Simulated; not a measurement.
# C₄H₇F₃: a spread of methods and bases, part 2 of 2

Gaussian basis; the settings change from run to run. The steps go on from the part before.

## 6. B2PLYP/def2-TZVPP

This run has multiplicity 3, a point charge of 1.00 e beside it, high accuracy.

Input file in.yaml:

```yaml
crystal:
  periodic: [false, false, false]
  atoms:
    - {symbol: C, position_ang: [-0.114663, -1.938028, -0.268554]}
    - {symbol: C, position_ang: [-0.059236, -0.617974, 0.454177]}
    - {symbol: F, position_ang: [1.045226, -0.623007, 1.308706]}
    - {symbol: C, position_ang: [0.078816, 0.566855, -0.475842]}
    - {symbol: C, position_ang: [0.089254, 1.883061, 0.252455]}
    - {symbol: F, position_ang: [-1.109757, 2.087750, 0.864798]}
    - {symbol: F, position_ang: [0.262997, 2.897768, -0.634405]}
    - {symbol: H, position_ang: [-1.005164, -1.987409, -0.898962]}
    - {symbol: H, position_ang: [-0.154566, -2.759325, 0.448138]}
    - {symbol: H, position_ang: [0.766950, -2.067873, -0.900303]}
    - {symbol: H, position_ang: [-0.939135, -0.491487, 1.093424]}
    - {symbol: H, position_ang: [1.009469, 0.478127, -1.043047]}
    - {symbol: H, position_ang: [-0.752557, 0.582830, -1.186107]}
    - {symbol: H, position_ang: [0.869567, 1.959412, 1.014421]}
basis:
  gaussian: {orbitals: def2-TZVPP, point_charges: [{charge: 1.00, position_ang: [4.495, -0.257, 0.119]}]}
magnetization: {spin_polarized: true, initial_magnetization: 2}
hamiltonian: {xc: {name: B2PLYP}}
accuracy: high
output: {forces: true}
```

Started as:

```
$ dft run in.yaml --threads 4 --pin off --events-out ev --progress --plain --max-ram 11315MiB
```

Log, cut to the lines that bear on the results:

```text
Functional definition: B2PLYP
  name "B2PLYP"
  cite "Grimme, J. Chem. Phys. 124, 034108 (2006) doi:10.1063/1.2148954"
  cite "Becke, Phys. Rev. A 38, 3098 (1988) doi:10.1103/PhysRevA.38.3098"
  cite "Lee, Yang & Parr, Phys. Rev. B 37, 785 (1988) doi:10.1103/PhysRevB.37.785"
[...]
5672 factors; integrals over basis functions are off by at most 2.8e-8 eV
[...]
mean field -12388.25462039 eV, -455.2599602388 hartree, gradient 8.5e-8 eV, S^2 2.007960; 8 other end points of the search recorded, 0 dependent functions left out
7 core orbitals not correlated: weight in the atoms' cores, before any rotation towards them, 1.000 or more for the frozen orbitals, at most 0.000 for the correlated occupied ones
reference -12388.25464991 eV, -455.2599613235 hartree; 23, 21 occupied and 285, 287 virtual orbitals, 5672 factors
second order -47.81037577 eV of doubles, -0.00000000 eV of singles
[...]
Atom 4 at     0.089254     1.883061     0.252455 Å, force    -1.876595     2.701107     0.637067 eV/Å
Atom 5 at    -1.109757     2.087750     0.864798 Å, force     0.785211     0.020608    -0.113508 eV/Å
Atom 6 at     0.262997     2.897768    -0.634405 Å, force    -0.150451    -1.101152     0.311630 eV/Å
Atom 7 at    -1.005164    -1.987409    -0.898962 Å, force    -0.091401     0.292147     0.030752 eV/Å
Atom 8 at    -0.154566    -2.759325     0.448138 Å, force     0.043882     0.370434     0.505421 eV/Å
Atom 9 at     0.766950    -2.067873    -0.900303 Å, force     0.104523     0.177353     0.041637 eV/Å
Atom 10 at    -0.939135    -0.491487     1.093424 Å, force     0.215417    -0.339754    -0.106700 eV/Å
Atom 11 at     1.009469     0.478127    -1.043047 Å, force     2.086818     0.038783    -0.054584 eV/Å
Atom 12 at    -0.752557     0.582830    -1.186107 Å, force    -0.063301     0.073800    -0.041449 eV/Å
Atom 13 at     0.869567     1.959412     1.014421 Å, force     0.821379    -0.584060     0.242901 eV/Å
Dipole moment:    -1.152037    -0.061172     0.384133 e Å
```

Run time: 6.7 min. Hardware: 4 threads of Arm Neoverse V2, shared host; peak memory 4 GiB.

Largest force 3.405 eV/Å, dipole 5.84 D, ⟨S²⟩ 2.008.

## 7. B3LYP/6-31G*

in.yaml: that of step 6 with these lines changed.

```diff
@@ -18,6 +18,4 @@
 basis:
-  gaussian: {orbitals: def2-TZVPP, point_charges: [{charge: 1.00, position_ang: [4.495, -0.257, 0.119]}]}
-magnetization: {spin_polarized: true, initial_magnetization: 2}
-hamiltonian: {xc: {name: B2PLYP}}
-accuracy: high
+  gaussian: {orbitals: "6-31G*"}
+hamiltonian: {xc: {name: B3LYP}}
 output: {forces: true}
```

Same command.

Log, cut to the lines that bear on the results:

```text
Functional definition: B3LYP
  name "B3LYP"
  cite "Stephens, Devlin, Chabalowski & Frisch, J. Phys. Chem. 98, 11623 (1994) doi:10.1021/j100096a001"
  cite "Becke, Phys. Rev. A 38, 3098 (1988) doi:10.1103/PhysRevA.38.3098"
  cite "Lee, Yang & Parr, Phys. Rev. B 37, 785 (1988) doi:10.1103/PhysRevB.37.785"
  cite "Vosko, Wilk & Nusair, Can. J. Phys. 58, 1200 (1980) doi:10.1139/p80-159"
[...]
1182 factors; integrals over basis functions are off by at most 8.0e-4 eV
[...]
mean field -12412.82193512 eV, -456.1627924027 hartree, gradient 4.1e-5 eV, S^2 0.000000; 0 other end points of the search recorded, 0 dependent functions left out
[...]
reference -12412.82211448 eV, -456.1627989941 hartree; 29, 29 occupied and 90, 90 virtual orbitals, 1182 factors
Total energy: -12412.82211448 eV, -456.1627989941 hartree
[...]
Atom 4 at     0.089254     1.883061     0.252455 Å, force     0.268100     0.073447     0.197245 eV/Å
Atom 5 at    -1.109757     2.087750     0.864798 Å, force    -0.436829    -0.038631     0.259939 eV/Å
Atom 6 at     0.262997     2.897768    -0.634405 Å, force     0.114203     0.334404    -0.361535 eV/Å
Atom 7 at    -1.005164    -1.987409    -0.898962 Å, force    -0.083017    -0.043110    -0.083568 eV/Å
Atom 8 at    -0.154566    -2.759325     0.448138 Å, force     0.010614    -0.103740     0.066573 eV/Å
Atom 9 at     0.766950    -2.067873    -0.900303 Å, force     0.087055    -0.035725    -0.060818 eV/Å
Atom 10 at    -0.939135    -0.491487     1.093424 Å, force    -0.106746     0.027561    -0.005653 eV/Å
Atom 11 at     1.009469     0.478127    -1.043047 Å, force     0.066571    -0.018899    -0.065535 eV/Å
Atom 12 at    -0.752557     0.582830    -1.186107 Å, force    -0.053646     0.028009    -0.077806 eV/Å
Atom 13 at     0.869567     1.959412     1.014421 Å, force     0.064539    -0.068618     0.023538 eV/Å
Dipole moment:    -0.042532    -0.362621    -0.195814 e Å
```

It took 1.9 s on 4 threads of Arm Neoverse V2, shared host; peak memory 0.26 GiB.

Largest force 0.510 eV/Å, dipole 1.99 D.

## 8. r2SCAN/cc-pVDZ

Set apart from the defaults: atoms shaken by 0.08 Å, density fitting with def2-universal-jkfit, a grid of angular degree 11.

Input file in.yaml:

```yaml
crystal:
  periodic: [false, false, false]
  atoms:
    - {symbol: C, position_ang: [-0.269053, -1.887216, -0.388026]}
    - {symbol: C, position_ang: [0.016647, -0.592832, 0.519652]}
    - {symbol: F, position_ang: [0.952078, -0.618976, 1.306769]}
    - {symbol: C, position_ang: [0.082374, 0.585054, -0.531252]}
    - {symbol: C, position_ang: [0.235747, 1.934071, 0.255631]}
    - {symbol: F, position_ang: [-1.076232, 2.208859, 0.938617]}
    - {symbol: F, position_ang: [0.245562, 2.861705, -0.584756]}
    - {symbol: H, position_ang: [-1.058663, -1.910444, -0.924720]}
    - {symbol: H, position_ang: [-0.171170, -2.820664, 0.452995]}
    - {symbol: H, position_ang: [0.815753, -2.052306, -0.866673]}
    - {symbol: H, position_ang: [-0.914081, -0.680479, 1.169152]}
    - {symbol: H, position_ang: [1.059991, 0.462756, -1.031087]}
    - {symbol: H, position_ang: [-0.838152, 0.607911, -1.301840]}
    - {symbol: H, position_ang: [0.983553, 1.960917, 1.059134]}
basis:
  gaussian: {orbitals: cc-pVDZ, fitting: {mean_field: def2-universal-jkfit}, final_grid: {core_spheres: 5, valence_spheres: 4, degree: 11}}
hamiltonian: {xc: {name: r2SCAN}}
output: {forces: true}
```

Same command.

Log, cut to the lines that bear on the results:

```text
Functional definition: r2SCAN
  name "r2SCAN"
  cite "Furness, Kaplan, Ning, Perdew & Sun, J. Phys. Chem. Lett. 11, 8208 (2020) doi:10.1021/acs.jpclett.0c02405"
  cite "Furness, Kaplan, Ning, Perdew & Sun, J. Phys. Chem. Lett. 11, 9248 (2020) doi:10.1021/acs.jpclett.0c03077"
  parent r2scan
[...]
657 factors; integrals over basis functions are off by at most 3.1e-1 eV
[...]
mean field -12404.65878309 eV, -455.8628020987 hartree, gradient 5.0e-5 eV, S^2 0.000000; 0 other end points of the search recorded, 0 dependent functions left out
[...]
reference -12404.65878806 eV, -455.8628022816 hartree; 29, 29 occupied and 104, 104 virtual orbitals, 657 factors
Total energy: -12404.65878806 eV, -455.8628022816 hartree
Atom 0 at    -0.269053    -1.887216    -0.388026 Å, force    11.449048    -2.277679     7.660026 eV/Å
[...]
Atom 4 at     0.235747     1.934071     0.255631 Å, force    -4.250867    -3.405417     1.724303 eV/Å
Atom 5 at    -1.076232     2.208859     0.938617 Å, force     1.889242    -1.040402    -0.219978 eV/Å
Atom 6 at     0.245562     2.861705    -0.584756 Å, force     1.424250     4.204143    -3.186110 eV/Å
Atom 7 at    -1.058663    -1.910444    -0.924720 Å, force    -5.838239     0.065174    -4.148094 eV/Å
Atom 8 at    -0.171170    -2.820664     0.452995 Å, force    -0.972245     2.032194    -2.288258 eV/Å
Atom 9 at     0.815753    -2.052306    -0.866673 Å, force    -2.537390     0.231774    -0.123703 eV/Å
Atom 10 at    -0.914081    -0.680479     1.169152 Å, force     0.231112     1.355814    -0.895317 eV/Å
Atom 11 at     1.059991     0.462756    -1.031087 Å, force    -0.203403     0.042410    -0.611864 eV/Å
Atom 12 at    -0.838152     0.607911    -1.301840 Å, force     2.134257     0.226935     1.824510 eV/Å
Atom 13 at     0.983553     1.960917     1.059134 Å, force     0.244409    -0.077345     0.015031 eV/Å
Dipole moment:     0.258602    -0.264777    -0.197286 e Å
```

Wall time 1.2 s (4 threads of Arm Neoverse V2, shared host).

Largest force 13.962 eV/Å, dipole 2.01 D.

## 9. BLYP/def2-TZVP

This run has a grid of angular degree 47, finite nuclei, a point charge of -1.00 e beside it.

Input file in.yaml:

```yaml
crystal:
  periodic: [false, false, false]
  atoms:
    - {symbol: C, position_ang: [-0.114663, -1.938028, -0.268554]}
    - {symbol: C, position_ang: [-0.059236, -0.617974, 0.454177]}
    - {symbol: F, position_ang: [1.045226, -0.623007, 1.308706]}
    - {symbol: C, position_ang: [0.078816, 0.566855, -0.475842]}
    - {symbol: C, position_ang: [0.089254, 1.883061, 0.252455]}
    - {symbol: F, position_ang: [-1.109757, 2.087750, 0.864798]}
    - {symbol: F, position_ang: [0.262997, 2.897768, -0.634405]}
    - {symbol: H, position_ang: [-1.005164, -1.987409, -0.898962]}
    - {symbol: H, position_ang: [-0.154566, -2.759325, 0.448138]}
    - {symbol: H, position_ang: [0.766950, -2.067873, -0.900303]}
    - {symbol: H, position_ang: [-0.939135, -0.491487, 1.093424]}
    - {symbol: H, position_ang: [1.009469, 0.478127, -1.043047]}
    - {symbol: H, position_ang: [-0.752557, 0.582830, -1.186107]}
    - {symbol: H, position_ang: [0.869567, 1.959412, 1.014421]}
basis:
  gaussian: {orbitals: def2-TZVP, final_grid: {core_spheres: 20, valence_spheres: 16, degree: 47}, nuclear_model: gaussian, point_charges: [{charge: -1.00, position_ang: [5.518, 0.824, -0.877]}]}
hamiltonian: {xc: {name: BLYP}}
output: {forces: true}
```

Launched as before.

Log, cut to the lines that bear on the results:

```text
Functional definition: BLYP
  name "BLYP"
  cite "Becke, Phys. Rev. A 38, 3098 (1988) doi:10.1103/PhysRevA.38.3098"
  cite "Lee, Yang & Parr, Phys. Rev. B 37, 785 (1988) doi:10.1103/PhysRevB.37.785"
[...]
1496 factors; their error is unknown
[...]
mean field -12415.51152127 eV, -456.2616328708 hartree, gradient 2.8e-5 eV, S^2 0.000000; 0 other end points of the search recorded, 0 dependent functions left out
[...]
reference -12415.51187727 eV, -456.2616459534 hartree; 29, 29 occupied and 230, 230 virtual orbitals, 1496 factors
Total energy: -12415.51187727 eV, -456.2616459534 hartree
Atom 0 at    -0.114663    -1.938028    -0.268554 Å, force    -0.009144    -0.310921    -0.165753 eV/Å
Atom 1 at    -0.059236    -0.617974     0.454177 Å, force    -0.431291     0.030901    -0.191233 eV/Å
Atom 2 at     1.045226    -0.623007     1.308706 Å, force     0.666187    -0.071844     0.678501 eV/Å
[...]
Atom 4 at     0.089254     1.883061     0.252455 Å, force     1.018868    -0.579678     0.130423 eV/Å
Atom 5 at    -1.109757     2.087750     0.864798 Å, force    -1.325800     0.266810     0.707253 eV/Å
Atom 6 at     0.262997     2.897768    -0.634405 Å, force     0.104603     0.927873    -0.745124 eV/Å
Atom 7 at    -1.005164    -1.987409    -0.898962 Å, force    -0.184540    -0.037792    -0.134194 eV/Å
Atom 8 at    -0.154566    -2.759325     0.448138 Å, force    -0.004536    -0.181273     0.127330 eV/Å
Atom 9 at     0.766950    -2.067873    -0.900303 Å, force     0.147754    -0.030546    -0.087180 eV/Å
Atom 10 at    -0.939135    -0.491487     1.093424 Å, force    -0.214528     0.002691     0.137911 eV/Å
Atom 11 at     1.009469     0.478127    -1.043047 Å, force     0.183847    -0.001975    -0.067740 eV/Å
Atom 12 at    -0.752557     0.582830    -1.186107 Å, force    -0.171459     0.012936    -0.146807 eV/Å
Atom 13 at     0.869567     1.959412     1.014421 Å, force     0.167231     0.001079     0.100633 eV/Å
Dipole moment:     0.146158    -0.361499    -0.238035 e Å
```

It took 4.6 s on 4 threads of Arm Neoverse V2, shared host; peak memory 0.37 GiB.

Largest force 1.526 eV/Å, dipole 2.19 D.

## 10. All runs side by side

```tsv
level	charge	multiplicity	geometry	functions	energy (eV)	time
PBE/def2-TZVP	0	1	relaxed	259	-12405.146	2.3 s
BLYP/STO-3G	0	1	shaken	42	-12219.921	0.6 s
r2SCAN/def2-TZVP	1	2	relaxed	259	-12401.574	64 s
SVWN5/cc-pVTZ	0	1	relaxed	308	-12326.895	2.2 s
B2PLYP/def2-TZVPP	0	3	relaxed, point charge	315	-12401.163	6.7 min
B3LYP/6-31G*	0	1	relaxed	119	-12412.822	1.9 s
r2SCAN/cc-pVDZ	0	1	shaken	133	-12404.659	1.2 s
BLYP/def2-TZVP	0	1	relaxed, point charge	259	-12415.512	4.6 s
```

## 11. Outcome

What follows sums up all 2 parts.

```
                                         quantity                       value
                                             runs                           8
                                         quickest          BLYP/STO-3G, 0.6 s
                                          slowest  B2PLYP/def2-TZVPP, 6.7 min
spread of total energies, same state and geometry                     85.9 eV
                  dipole, same state and geometry              1.99 to 2.14 D
```

**Reading.** B2PLYP/def2-TZVPP took 668 times as long as BLYP/STO-3G. The jobs differ in tasks and options as well as level. Total energies at one charge and spin differ by 86 eV between levels, so only differences within one level mean anything. At the PBE0-D4/def2-TZVP geometry and in the same state, the sound runs without point charges leave forces up to 0.64 eV/Å (SVWN5/cc-pVTZ), against 49.8 eV/Å where the atoms were moved.
